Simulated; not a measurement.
# AsH₃ (singlet): correlated methods under varied settings at scale of all distances = 1.761, part 2 of 2

Gaussian basis; the settings change from run to run.

## (9) CISDT/6-31G

in.yaml reads:

```yaml
crystal:
  periodic: [false, false, false]
  atoms:
    - {symbol: As, position_ang: [0.000318, 0.000031, -0.057894]}
    - {symbol: H, position_ang: [2.217621, 0.024644, 1.446666]}
    - {symbol: H, position_ang: [-1.142633, 1.913893, 1.429230]}
    - {symbol: H, position_ang: [-1.098610, -1.940835, 1.427413]}
basis:
  gaussian: {orbitals: 6-31G, point_charges: [{charge: 0.50, position_ang: [4.950, 0.620, -0.571]}]}
hamiltonian: {pseudopotentials: {relativity: scalar}}
correlation: {active_space: {ras: {orbitals: [4, 0, 17], electrons: 8, max_holes: 3, max_particles: 3}, fixed_orbitals: true}}
scf: {lower_state_search: off}
output: {forces: true}
```

Command:

```bash
$ dft run in.yaml --threads 1 --pin off --events-out ev --progress --plain --max-ram 2393MiB
```

The program printed:

```text
Functional definition: HF
  name "HF"
  cite "Fock, Z. Phys. 61, 126 (1930) doi:10.1007/BF01340294"
  parent pbe
  exchange = exact_x
  correlation = 0
these checks for a lower state are left out or cut short: starts, cluster_reference, orbital_swaps, neighbouring_geometries, increment
361 factors; integrals over basis functions are off by at most 1.7e-4 eV
mean field evaluation 1: about -61358.3807 eV, gradient 1.1e1 eV
mean field evaluation 2: about -61358.3904 eV, gradient 1.1e1 eV
mean field evaluation 4: about -61358.9132 eV, gradient 1.8e0 eV
mean field evaluation 8: about -61358.9215 eV, gradient 1.6e-4 eV
mean field -61358.92148293 eV, -2254.8987739271 hartree, gradient 1.2e-6 eV, S^2 0.000000; 0 other end points of the search recorded, 0 dependent functions left out
reference -61358.92148293 eV, -2254.8987739271 hartree; 18, 18 occupied and 17, 17 virtual orbitals, 361 factors
state -61363.99810733 eV, -2255.0853364325 hartree
the calculation of the forces begins
Total energy: -61363.99810733 eV, -2255.0853364325 hartree
Relativity: scalar
Atom 0 at     0.000318     0.000031    -0.057894 Å, force    -0.044963    -0.004910     3.319849 eV/Å
Atom 1 at     2.217621     0.024644     1.446666 Å, force    -1.647142    -0.011180    -1.149863 eV/Å
Atom 2 at    -1.142633     1.913893     1.429230 Å, force     0.872316    -1.443072    -1.102347 eV/Å
Atom 3 at    -1.098610    -1.940835     1.427413 Å, force     0.838223     1.464190    -1.099035 eV/Å
Dipole moment:    -0.185850    -0.013608    -0.283267 e Å
Checks for a lower state left out: starts, cluster_reference, orbital_swaps, neighbouring_geometries, increment
```

Run time: 1.2 s. Hardware: 1 thread of Arm Neoverse V1, shared host.

From the report: 122,809 determinants.

## (10) CCSD(T)/aug-cc-pVDZ

in.yaml reads:

```yaml
crystal:
  periodic: [false, false, false]
  atoms:
    - {symbol: As, position_ang: [0.000318, 0.000031, -0.057894]}
    - {symbol: H, position_ang: [2.217621, 0.024644, 1.446666]}
    - {symbol: H, position_ang: [-1.142633, 1.913893, 1.429230]}
    - {symbol: H, position_ang: [-1.098610, -1.940835, 1.427413]}
basis:
  gaussian: {orbitals: aug-cc-pVDZ}
magnetization: {spin_polarized: false}
hamiltonian: {xc: {name: PBE0}}
correlation: {method: ccsd_t, electrons: outside_noble_gas}
```

The command is unchanged.

The program printed:

```text
Functional definition: PBE0
  name "PBE0"
  cite "Adamo & Barone, J. Chem. Phys. 110, 6158 (1999) doi:10.1063/1.478522"
  cite "Perdew, Burke & Ernzerhof, Phys. Rev. Lett. 77, 3865 (1996) doi:10.1103/PhysRevLett.77.3865"
  parent pbe
  parameter a = 0.25
  parameter kappa = 0.804
  parameter beta = 0.06672455060314922
  exchange = (1 - a)*pbe_x(kappa = kappa, mu = beta*pi^2/3) + a*exact_x
  correlation = pbe_c(beta = beta)
675 factors; integrals over basis functions are off by at most 4.0e-4 eV
mean field evaluation 1: about -60870.5491 eV, gradient 1.9e1 eV
mean field evaluation 2: about -60870.5508 eV, gradient 1.9e1 eV
mean field evaluation 4: about -60872.3560 eV, gradient 2.7e0 eV
mean field evaluation 8: about -60872.3989 eV, gradient 2.2e-2 eV
mean field evaluation 16: about -60872.3989 eV, gradient 1.3e-6 eV
mean field -60872.39888150 eV, -2237.0193981013 hartree, gradient 1.3e-6 eV, S^2 0.000000; 0 other end points of the search recorded, 0 dependent functions left out; unrestricted orbitals would lower it
unrestricted determinant -60835.17688480 eV, -2235.6515149523 hartree, S^2 2.5690
14 core orbitals not correlated: weight in the atoms' cores, before any rotation towards them, 1.000 or more for the frozen orbitals, at most 0.000 for the correlated occupied ones
reference -60830.70722046 eV, -2235.4872578175 hartree; 4, 4 occupied and 45, 45 virtual orbitals, 675 factors
second order -5.82760276 eV of doubles, -0.30025262 eV of singles
cycle   1  -6.43701392 eV  change   -3.4e-1 eV  update   2.0e-1
cycle   2  -7.01402592 eV  change   -5.8e-1 eV  update   1.1e-1
cycle   3  -7.59921737 eV  change   -5.9e-1 eV  update   6.8e-2
cycle   4  -7.59127781 eV  change    7.9e-3 eV  update   2.0e-2
cycle   5  -7.64162097 eV  change   -5.0e-2 eV  update   1.5e-2
cycle   6  -7.67978496 eV  change   -3.8e-2 eV  update   9.6e-3
cycle   7  -7.69939793 eV  change   -2.0e-2 eV  update   4.2e-3
cycle   8  -7.70620833 eV  change   -6.8e-3 eV  update   1.3e-3
cycle   9  -7.70701534 eV  change   -8.1e-4 eV  update   4.1e-4
cycle  10  -7.70753050 eV  change   -5.2e-4 eV  update   1.5e-4
cycle  11  -7.70752563 eV  change    4.9e-6 eV  update   5.8e-5
cycle  12  -7.70750623 eV  change    1.9e-5 eV  update   2.0e-5
cycle  13  -7.70751790 eV  change   -1.2e-5 eV  update   9.0e-6
cycle  14  -7.70751773 eV  change    1.7e-7 eV  update   4.2e-6
perturbative correction -0.66909598 eV, -0.0245888237 hartree
WARN: the results are in doubt because among natural orbitals full CI differs from the method by +0.109 eV
Total energy: -60839.08383417 eV, -2235.7950926934 hartree
In doubt: among natural orbitals full CI differs from the method by +0.109 eV
```

Run time: 2.5 s. Hardware: 1 thread of Arm Neoverse V1, shared host.

From the report: correlation -8.3766 eV; T1 0.017; largest double amplitude 0.25. The orbitals are Kohn-Sham ones, so correlation energy and T1 don't compare with those on Hartree-Fock orbitals. The program marks this result as in doubt; its last lines say why.

## (11) The runs in one table

Where basis and cores are those of an earlier FCI/6-31G run (-60828.8940 eV), and the state is the same kind, the miss against it is given. † marks a result that the program doubts.

| level | correlated | functions | energy (eV) | from FCI (meV) | time |
| --- | --- | --- | --- | --- | --- |
| BCCD(T) on RHF/6-31G (beside a point charge) † | outside noble gas | 35 | -60829.3410 |  | 2.1 s |
| CCSDT(Q)/STO-3G (on B3LYP orbitals) † | all | 21 | -60155.3046 |  | 2.3 s |
| CCSDT on RHF/6-31G † | outside noble gas | 35 | -60829.2361 | -342.1 | 1.8 s |
| MP2 on UHF/6-31G* | all | 41 | -60834.3575 |  | 0.21 s |
| HF/6-31G* |  | 41 | -60823.6490 |  | 0.51 s |
| CCSD on RHF/6-31G* (relativity set) | valence | 41 | -61372.6675 |  | 1 s |
| MP2 on RHF/def2-TZVP | valence | 66 | -60840.6950 |  | 1.4 s |
| CISDT/6-31G (beside a point charge, relativity set) | outside noble gas | 35 | -61363.9981 |  | 1.2 s |
| CCSD(T)/aug-cc-pVDZ (on PBE0 orbitals) † | outside noble gas | 63 | -60839.0838 |  | 2.5 s |

## (12) Results

This closing draws on all 2 parts.

```
quantity                                            value
    runs                                                9
quickest                        MP2 on UHF/6-31G*, 0.21 s
 slowest  CCSD(T)/aug-cc-pVDZ (on PBE0 orbitals) †, 2.5 s
```

In words: Total energies in different bases, with other cores or another treatment of relativity can't be set against each other. CCSD(T)/aug-cc-pVDZ (on PBE0 orbitals) † took 12 times as long as MP2 on UHF/6-31G*; the jobs differ in more than the method.
